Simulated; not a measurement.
**AlGa3N4: rattled cells**

Aim: for AlGa3N4, compute energies and forces of randomly disturbed cells.

Method: DFT PBEsol, scalar-relativistic, plane waves, PAW.

1 further run of the same task is left out (set aside as unsound or not needed). Runs told in other sessions of the task aren't counted.

## 1. The starting structure

It takes space group P-43m (No. 215, cubic). Conventional cell: a = 4.468 Å, b = 4.468 Å, c = 4.468 Å, α = 90.00°, β = 90.00°, γ = 90.00°. Al (site symmetry -43m) has 4 N at 1.90 Å in its first shell of neighbours. Around Ga (site symmetry -42m) lie 4 N at 1.95 Å. N (site symmetry 3m) has 1 Al at 1.90 Å and 3 Ga at 1.95 Å in its first shell of neighbours.

Coordinates:

```
Al Ga N
1.0
     4.46763    0.00000    0.00000
     0.00000    4.46763    0.00000
     0.00000    0.00000    4.46763
Al Ga N
1 3 4
Direct
  0.00000 0.00000 0.00000
  0.50000 0.50000 0.00000
  0.50000 0.00000 0.50000
  0.00000 0.50000 0.50000
  0.75503 0.75503 0.24497
  0.75503 0.24497 0.75503
  0.24497 0.75503 0.75503
  0.24497 0.24497 0.24497
```

It goes back to an entry of the Materials Project, which need not be the stable form.

This cell was relaxed beforehand with the same method: volume 11.15 Å³/atom, gap on the mesh 2.29 eV.

## 2. Zero of energy

The reference gives a free energy of -13274.4094 eV, pressure -0.01 GPa, largest force 0.000 eV/Å and gap on the mesh 2.29 eV. It was computed beforehand with the settings of the runs below.

## 3. The scan: rattled cells

All atoms are moved at random with no net shift, in some cells together with a random strain.

## 4. rms move = 0.490 Å

input.yaml

```yaml
crystal:
  lattice:
    - [4.7670037476, 0.0398587869, 0.0320764834]
    - [0.0398587869, 4.6221785007, -0.0213374862]
    - [0.0320764834, -0.0213374862, 4.8316358862]
  atoms:
    - { symbol: Al, position: [0.0693839341, -0.0291850976, -0.0138181745] }
    - { symbol: Ga, position: [0.4468827175, 0.4616251156, -0.0583190159] }
    - { symbol: Ga, position: [0.4490946387, -0.0719184893, 0.405618093] }
    - { symbol: Ga, position: [-0.0557887671, 0.5205612744, 0.5809526198] }
    - { symbol: "N", position: [0.73247026, 0.7859448886, 0.2870118349] }
    - { symbol: "N", position: [0.851825993, 0.4145909816, 0.8218918579] }
    - { symbol: "N", position: [0.296650785, 0.6982033038, 0.7760149616] }
    - { symbol: "N", position: [0.2094804388, 0.2201780229, 0.2006478232] }
basis:
  ecutwfc: 420
kpoints:
  mp_grid: { grid: [6, 6, 6] }
hamiltonian:
  xc: pbesol
scf:
  occupations: { method: gaussian, width: 0.05 }
output:
  forces: true
  stress: true
  eigenvalues: true
```

Launch:

```
$ dft run input.yaml --threads 2 --pin off --max-ram 5120MiB --backend cpu --events-out ev --progress --plain --runs-dir out
```

Standard output:

```text
Warning: RAYON_NUM_THREADS=2 ignored (pool sized by the plan → 2); use --threads N
Engine: dft, x86_64-unknown-linux-gnu
Pseudopotentials: kind: paw
Pseudopotential: Al, paw, valence charge 3, recommended cutoff 420 eV (normal), Al.paw
Pseudopotential: Ga, paw, valence charge 13, recommended cutoff 420 eV (normal), Ga.paw
Pseudopotential: N, paw, valence charge 5, recommended cutoff 420 eV (normal), N.paw
Functional definition: PBEsol
  exchange = pbesol_x
  correlation = pbesol_c
Crystal: 8 atoms, lattice volume = 106.445 Å³
Basis set: ecut = 420 eV, 2073 PW (Γ), exchange–correlation on 64×64×72 points (8 copies of the dense FFT grid, shifted against one another)
Bands: 39, of which v1, the nominal top of the filled ones, is band 31 counted from 1 (30 counted from 0)
Symmetry: 1 space group operations
Space group: P1 (ITA 1), of the structure as read, at distance tolerance 4.7e-5 Å
k-points: 112 of 216 (time reversal used)
Non-local potential: Al, projectors of the file, l = 0: 2, l = 1: 2, l = 2: 1
Non-local potential: Ga, projectors of the file, l = 0: 2, l = 1: 2, l = 2: 3, l = 3: 1
Non-local potential: N, projectors of the file, l = 0: 2, l = 1: 2, l = 2: 1
PAW form: soft (Blöchl's): semilocal exchange-correlation on the pseudo side does not see the compensation charge
PAW frozen core: Al, regenerated for the run's functional, and the local potential with it (the file was generated under x = pbe(κ = 0.804, μ = 0.2195149727645171), c = pbe(β = 0.06672455060314922))
PAW frozen core: Ga, regenerated for the run's functional, and the local potential with it (the file was generated under x = pbe(κ = 0.804, μ = 0.2195149727645171), c = pbe(β = 0.06672455060314922))
PAW frozen core: N, regenerated for the run's functional, and the local potential with it (the file was generated under x = pbe(κ = 0.804, μ = 0.2195149727645171), c = pbe(β = 0.06672455060314922))
PAW one-centre angular grid: Al, 110 points (default); XC on 64 Gauss nodes
PAW one-centre angular grid: Ga, 590 points (default); XC on 64 Gauss nodes
PAW one-centre angular grid: N, 110 points (default); XC on 64 Gauss nodes
Initial density: superposition of atomic densities (neutral atoms: chi_scale 0, normalization atom), corrected by the library's trained network
Initial wavefunctions: pseudopotential atomic-orbital guess
Functional: x = pbesol(κ = 0.804, μ = 0.12345679012345678), c = pbesol(β = 0.046)
SCF iter   1: F=—  HF=-13258.390181 eV  |F-HF|=—  |Δ(HF+E_count)|=         —  Δρ=1.30e-2  dr2=1.94e-1  ethr=1.77e-3  ⟨swp⟩=6.3  Hψ=19949  notcnv=0  defer=4
preconditioner: auto → Resta (q_TF=auto, 2.493 Å⁻¹)  ε∞=4.7  [insulator: Δε(μ)=0.228 eV  Ē_g=14.757 eV  σ=0.050 eV  W_gap=1.00  n_scr=26 (ndim 8)  ℏωp=28.3 eV  f_vac=0.011  D(μ)=0.00/eV (n_scr^D=0)  ε∞_Penn≈4.7]
SCF iter   2: F=—  HF=-13258.346218 eV  |F-HF|=—  |Δ(HF+E_count)|=   4.40e-2  Δρ=3.86e-3  dr2=8.95e-3  ethr=3.13e-4  ⟨swp⟩=2.0  Hψ=6785  notcnv=0  defer=304
SCF iter   3: F=—  HF=-13258.345018 eV  |F-HF|=—  |Δ(HF+E_count)|=   1.20e-3  Δρ=1.84e-3  dr2=2.90e-3  ethr=1.44e-5  ⟨swp⟩=2.0  Hψ=7293  notcnv=0  defer=192
automatic band count: iteration 3 solves 38 bands in place of 39: the levels show a gap, and the empty bands left out lie too high to hold charge; the band table lists the bands solved (type scf.n_extra_bands for more)
SCF iter   4: F=—  HF=-13258.344830 eV  |F-HF|=—  |Δ(HF+E_count)|=   1.88e-4  Δρ=8.79e-4  dr2=8.88e-4  ethr=4.68e-6  ⟨swp⟩=2.0  Hψ=7476  notcnv=0  defer=192
SCF iter   5: F=—  HF=-13258.344667 eV  |F-HF|=—  |Δ(HF+E_count)|=   1.63e-4  Δρ=2.17e-4  dr2=5.65e-5  ethr=1.43e-6  ⟨swp⟩=2.5  Hψ=6537  notcnv=0  defer=192
SCF iter   6: F=—  HF=-13258.344701 eV  |F-HF|=—  |Δ(HF+E_count)|=   3.41e-5  Δρ=1.59e-4  dr2=3.18e-5  ethr=9.12e-8  ⟨swp⟩=2.0  Hψ=7536  notcnv=0  defer=192
SCF iter   7: F=—  HF=-13258.344695 eV  |F-HF|=—  |Δ(HF+E_count)|=   5.71e-6  Δρ=3.58e-5  dr2=1.25e-6  ethr=5.12e-8  ⟨swp⟩=2.0  Hψ=7536  notcnv=0  defer=192
SCF iter   8: F=—  HF=-13258.344695 eV  |F-HF|=—  |Δ(HF+E_count)|=   3.83e-7  Δρ=1.26e-5  dr2=2.06e-7  ethr=2.01e-9  ⟨swp⟩=2.0  Hψ=7424  notcnv=0  defer=192
SCF iter   9: F=-13258.344695 eV  HF=-13258.344695 eV  |F-HF|=8.11e-8  |Δ(HF+E_count)|=   2.40e-8  Δρ=9.10e-6  dr2=7.75e-8  ethr=1.61e-10  ⟨swp⟩=8.6  Hψ=17254  notcnv=0
SCF 1 converged in 9 iterations: F = -13258.344695 eV  dr2 = 7.75e-8
SCF converged after 9 iterations
Free energy (F): -13258.344695 eV
Harris-Foulkes:  -13258.344695 eV  (|F-HF|=8.11e-8)
Internal energy: -13258.344695 eV  (E = F + TS)
E sigma→0 (E₀):  -13258.344695 eV
Entropy (-TS):   -0.000000 eV (-0.000 meV/atom)
Fermi energy:    7.418314 eV
--- Per-component energies (eV) ---
  E_band       = -176.286948
  E_kinetic    = 900.407317
  E_local      = -7490.909817  (includes V_loc(G=0)·N_el)
  E_nonlocal   = 1483.314254
  E_hartree    = 3375.512015
  E_xc         = -485.396768
  E_vxc        = -509.947326  (∫ρ·V_xc dr)
  E_paw        = -6792.176101  (= ΣΔE_a)
  E_vpaw       = -1310.167593  (= ΣTr[D̂ρ^β])
  E_aug_tail   = 0.000029  (compensation charges beyond the density's cutoff)
  E_ewald      = -4251.816092
  E_core_change = 2.720468  (= ΣΔE_core)
  E_smearing   = -0.000000  (= −TS)
  E_closure    = -0.000000  (closes the sum)
  Σ components = -13258.344695   (vs F -13258.344695, Δ=0.00e0)
--- Forces (eV/Å), atoms counted from 1 ---
  atom   1  Al    -4.00713724    -1.48151619    -1.08463252
  atom   2  Ga     7.97921794    -9.42287232     7.70702340
  atom   3  Ga    -6.36071135     3.84012260     3.44936261
  atom   4  Ga    11.04450504    13.93170640   -33.46002241
  atom   5  N      8.84618306    -3.69961775    -3.00900822
  atom   6  N    -14.23205897   -16.58766112    31.55387516
  atom   7  N     -6.46797926    11.89316451    -8.19090677
  atom   8  N      3.19809063     1.52672681     3.03430851
  max |Σ_I F_I| component: 1.10e-4 eV/Å
--- Stress (GPa, compression-positive) ---
       22.179044      -0.119370     -11.412643
       -0.119383      20.254615     -22.607774
      -11.412654     -22.607793      57.679624
  P = ⅓ Tr σ = 33.3711 GPa (333.711 kbar)
--- Band table (eV; the first three rows and the last of 112) ---
  k-point 0: bands = ["-10.9498", "-9.7823", "-8.7788", "-7.8271", "-7.6329", "-7.6133", "-7.2109", "-7.1289", "-7.0936", "-7.0796", "-6.9876", "-6.9725", "-6.9615", "-6.9284", "-6.9011", "-6.6451", "-5.4501", "-4.6740", "-3.9964", "0.6098", "1.6170", "2.1343", "3.3216", "3.7975", "4.0919", "4.5970", "4.8736", "5.2862", "6.0033", "6.6033", "7.0069", "7.5475", "8.9785", "10.3394", "11.0357", "11.8399", "12.9646", "13.5649"]
  k-point 1: bands = ["-10.9413", "-9.7719", "-8.7805", "-7.8188", "-7.6372", "-7.6119", "-7.2057", "-7.1305", "-7.1093", "-7.0663", "-6.9961", "-6.9723", "-6.9628", "-6.9319", "-6.9036", "-6.6033", "-5.5412", "-4.6749", "-3.9871", "0.6888", "1.6364", "2.2731", "3.0177", "3.6776", "3.9364", "4.5339", "4.9466", "5.4629", "5.9880", "6.2867", "6.9771", "8.1589", "9.1818", "10.3964", "11.0072", "12.1153", "12.8568", "13.6574"]
  k-point 2: bands = ["-10.9242", "-9.7503", "-8.7841", "-7.7995", "-7.6477", "-7.6090", "-7.1961", "-7.1390", "-7.1127", "-7.0617", "-7.0092", "-6.9922", "-6.9541", "-6.9336", "-6.9092", "-6.4821", "-5.7760", "-4.6567", "-3.9668", "0.8577", "1.7463", "2.4505", "2.6203", "3.3173", "3.7536", "4.2730", "5.3210", "5.4576", "5.7855", "6.2678", "6.8942", "9.0509", "9.6883", "10.5870", "11.1823", "12.1070", "12.7590", "13.8501"]
  k-point 111: bands = ["-10.8748", "-9.7157", "-8.7410", "-7.8719", "-7.6296", "-7.5929", "-7.1850", "-7.1300", "-7.0709", "-7.0373", "-7.0060", "-6.9787", "-6.9664", "-6.9621", "-6.8926", "-5.9700", "-5.5520", "-4.8910", "-4.7065", "-0.2757", "0.6943", "1.4081", "2.3040", "4.5623", "4.7646", "5.1817", "5.4044", "5.9279", "6.4590", "6.4998", "6.8747", "9.9414", "10.4451", "10.7564", "11.4733", "12.1769", "12.7317", "13.9455"]
```

Run time: 20 s. Hardware: 2 threads of AMD EPYC 7R43 (Zen 3), shared host; peak memory 0.64 GiB.

## 5. rms move = 0.232 Å

input.yaml

```yaml
crystal:
  lattice:
    - [4.2929015597, -0.1860491505, 0.1678216331]
    - [-0.1860491505, 4.8053257012, -0.2015194059]
    - [0.1678216331, -0.2015194059, 4.2779684499]
  atoms:
    - { symbol: Al, position: [-0.0003296756, -0.0237152041, -0.0341080916] }
    - { symbol: Ga, position: [0.4703169153, 0.5136604876, -0.0130078891] }
    - { symbol: Ga, position: [0.5052673404, 0.0076502896, 0.5287210009] }
    - { symbol: Ga, position: [-0.0197042282, 0.5169948431, 0.4902333161] }
    - { symbol: "N", position: [0.7523131223, 0.7728162006, 0.3159423729] }
    - { symbol: "N", position: [0.7614115015, 0.2576205197, 0.6981914338] }
    - { symbol: "N", position: [0.3009735432, 0.689780454, 0.7570901389] }
    - { symbol: "N", position: [0.229751481, 0.2651924095, 0.2569377183] }
basis:
  ecutwfc: 420
kpoints:
  mp_grid: { grid: [6, 6, 6] }
hamiltonian:
  xc: pbesol
scf:
  occupations: { method: gaussian, width: 0.05 }
output:
  forces: true
  stress: true
  eigenvalues: true
```

Launch:

```
$ dft run input.yaml --threads 2 --pin off --max-ram 5120MiB --backend cpu --events-out ev --progress --plain --runs-dir out
```

Standard output:

```text
Warning: RAYON_NUM_THREADS=2 ignored (pool sized by the plan → 2); use --threads N
[... 8 set-up lines as earlier in the session ...]
Crystal: 8 atoms, lattice volume = 87.804 Å³
Basis set: ecut = 420 eV, 1705 PW (Γ), exchange–correlation on 60×72×60 points (8 copies of the dense FFT grid, shifted against one another)
Bands: 39, of which v1, the nominal top of the filled ones, is band 31 counted from 1 (30 counted from 0)
[... 1 set-up line as earlier in the session ...]
Space group: P1 (ITA 1), of the structure as read, at distance tolerance 4.4e-5 Å
k-points: 112 of 216 (time reversal used)
[... 13 set-up lines as earlier in the session ...]
SCF iter   1: F=—  HF=-13268.748488 eV  |F-HF|=—  |Δ(HF+E_count)|=         —  Δρ=1.14e-2  dr2=1.06e-1  ethr=1.77e-3  ⟨swp⟩=6.3  Hψ=18540  notcnv=0  defer=15
preconditioner: auto → Resta (q_TF=auto, 2.575 Å⁻¹)  ε∞=5.0  [insulator: Δε(μ)=0.509 eV  Ē_g=15.619 eV  σ=0.050 eV  W_gap=1.00  n_scr=26 (ndim 8)  ℏωp=31.2 eV  f_vac=0.000  D(μ)=0.00/eV (n_scr^D=0)  ε∞_Penn≈5.0]
SCF iter   2: F=—  HF=-13268.723060 eV  |F-HF|=—  |Δ(HF+E_count)|=   2.54e-2  Δρ=4.40e-3  dr2=1.77e-2  ethr=1.71e-4  ⟨swp⟩=2.8  Hψ=7190  notcnv=0  defer=346
SCF iter   3: F=—  HF=-13268.718658 eV  |F-HF|=—  |Δ(HF+E_count)|=   4.40e-3  Δρ=9.96e-4  dr2=6.05e-4  ethr=2.86e-5  ⟨swp⟩=2.0  Hψ=5998  notcnv=0  defer=234
automatic band count: iteration 3 solves 38 bands in place of 39: the levels show a gap, and the empty bands left out lie too high to hold charge; the band table lists the bands solved (type scf.n_extra_bands for more)
SCF iter   4: F=—  HF=-13268.718443 eV  |F-HF|=—  |Δ(HF+E_count)|=   2.15e-4  Δρ=4.23e-4  dr2=1.54e-4  ethr=9.76e-7  ⟨swp⟩=2.0  Hψ=6151  notcnv=0  defer=234
SCF iter   5: F=—  HF=-13268.718413 eV  |F-HF|=—  |Δ(HF+E_count)|=   2.98e-5  Δρ=1.06e-4  dr2=1.24e-5  ethr=2.48e-7  ⟨swp⟩=2.9  Hψ=8544  notcnv=0  defer=234
SCF iter   6: F=—  HF=-13268.718430 eV  |F-HF|=—  |Δ(HF+E_count)|=   1.66e-5  Δρ=1.91e-5  dr2=4.12e-7  ethr=2.00e-8  ⟨swp⟩=2.6  Hψ=6732  notcnv=0  defer=234
SCF iter   7: F=-13268.718430 eV  HF=-13268.718430 eV  |F-HF|=5.03e-9  |Δ(HF+E_count)|=   1.86e-8  Δρ=3.25e-6  dr2=1.14e-8  ethr=1.61e-10  ⟨swp⟩=8.7  Hψ=18237  notcnv=0
SCF 1 converged in 7 iterations: F = -13268.718430 eV  dr2 = 1.14e-8
SCF converged after 7 iterations
Free energy (F): -13268.718430 eV
Harris-Foulkes:  -13268.718430 eV  (|F-HF|=5.03e-9)
Internal energy: -13268.718430 eV  (E = F + TS)
E sigma→0 (E₀):  -13268.718430 eV
Fermi energy:    10.391798 eV
--- Per-component energies (eV) ---
  E_band       = -5.168690
  E_kinetic    = 904.318472
  E_local      = -6733.065023  (includes V_loc(G=0)·N_el)
  E_nonlocal   = 1482.418296
  E_hartree    = 3089.531009
  E_xc         = -486.505675
  E_vxc        = -512.440862  (∫ρ·V_xc dr)
  E_paw        = -6800.608983  (= ΣΔE_a)
  E_vpaw       = -1325.461336  (= ΣTr[D̂ρ^β])
  E_aug_tail   = 0.000055  (compensation charges beyond the density's cutoff)
  E_ewald      = -4727.527048
  E_core_change = 2.720468  (= ΣΔE_core)
  E_smearing   = -0.000000  (= −TS)
  E_closure    = 0.000000  (closes the sum)
  Σ components = -13268.718430   (vs F -13268.718430, Δ=0.00e0)
--- Forces (eV/Å), atoms counted from 1 ---
  atom   1  Al     0.44277022     1.21718285     2.35438930
  atom   2  Ga     5.24959344    -5.68633804     6.17142987
  atom   3  Ga    -3.98151976    -0.13329579    -1.66410914
  atom   4  Ga     1.23223400     0.55597828    -1.06571467
  atom   5  N      2.00620634    -1.59691307    -5.42686659
  atom   6  N      0.52165517     0.09461811     6.19353477
  atom   7  N     -6.47751087     8.04176808    -4.23998265
  atom   8  N      1.00657497    -2.49305256    -2.32266975
  max |Σ_I F_I| component: 5.22e-5 eV/Å
--- Stress (GPa, compression-positive) ---
       22.489731       7.356454      -7.854051
        7.356444      10.565987       3.920410
       -7.854031       3.920385      19.441293
  P = ⅓ Tr σ = 17.4990 GPa (174.990 kbar)
--- Band table (eV; the first three rows and the last of 112) ---
  k-point 0: bands = ["-7.2026", "-6.1324", "-5.7002", "-5.0914", "-4.2665", "-4.2174", "-4.1778", "-4.1422", "-4.0735", "-4.0417", "-3.9556", "-3.8972", "-3.8488", "-3.8116", "-3.7331", "-3.6856", "-2.4411", "-2.0268", "-1.6620", "2.2880", "3.2512", "4.5729", "5.6014", "6.4575", "6.6601", "6.7675", "7.0833", "7.8663", "8.7554", "9.5650", "10.1094", "10.6733", "11.3059", "12.4140", "13.5559", "15.5620", "16.3942", "17.2163"]
  k-point 1: bands = ["-7.1155", "-6.1311", "-5.7165", "-5.0889", "-4.2630", "-4.2132", "-4.1671", "-4.1246", "-4.0701", "-4.0449", "-3.9708", "-3.9072", "-3.8503", "-3.8300", "-3.7389", "-3.6967", "-2.3491", "-2.1955", "-1.7647", "2.3976", "3.4313", "4.7896", "5.4798", "6.2468", "6.4608", "6.8491", "6.9924", "7.5690", "8.3303", "9.2118", "9.6888", "11.4209", "11.9764", "12.7047", "14.0942", "15.8429", "16.5945", "17.4153"]
  k-point 2: bands = ["-6.9165", "-6.1263", "-5.7647", "-5.0833", "-4.2529", "-4.1965", "-4.1497", "-4.1144", "-4.0684", "-4.0403", "-3.9743", "-3.9240", "-3.9021", "-3.8060", "-3.7302", "-3.7114", "-2.7938", "-2.1132", "-1.7644", "2.6740", "3.6583", "5.0704", "5.4593", "5.8401", "6.3457", "6.6669", "6.8729", "7.3655", "7.5275", "8.5204", "9.2071", "12.3503", "13.2258", "13.6608", "15.2588", "16.2820", "16.8841", "17.7303"]
  k-point 111: bands = ["-6.6419", "-6.1283", "-5.7233", "-5.1637", "-4.2881", "-4.2261", "-4.1516", "-4.1192", "-4.0261", "-3.9825", "-3.9415", "-3.9273", "-3.8323", "-3.7385", "-3.7033", "-3.0637", "-2.5323", "-2.5151", "-2.1230", "1.5614", "1.9974", "2.7312", "3.3613", "7.1206", "7.4985", "7.8610", "8.5890", "8.8671", "9.1166", "9.2679", "9.6861", "12.5714", "13.4957", "14.1225", "14.8124", "16.0931", "17.0726", "18.0183"]
```

Wall time 16 s (2 threads of AMD EPYC 7R43 (Zen 3), shared host); peak memory 0.6 GiB.

(Continued in part 2 of 2.)
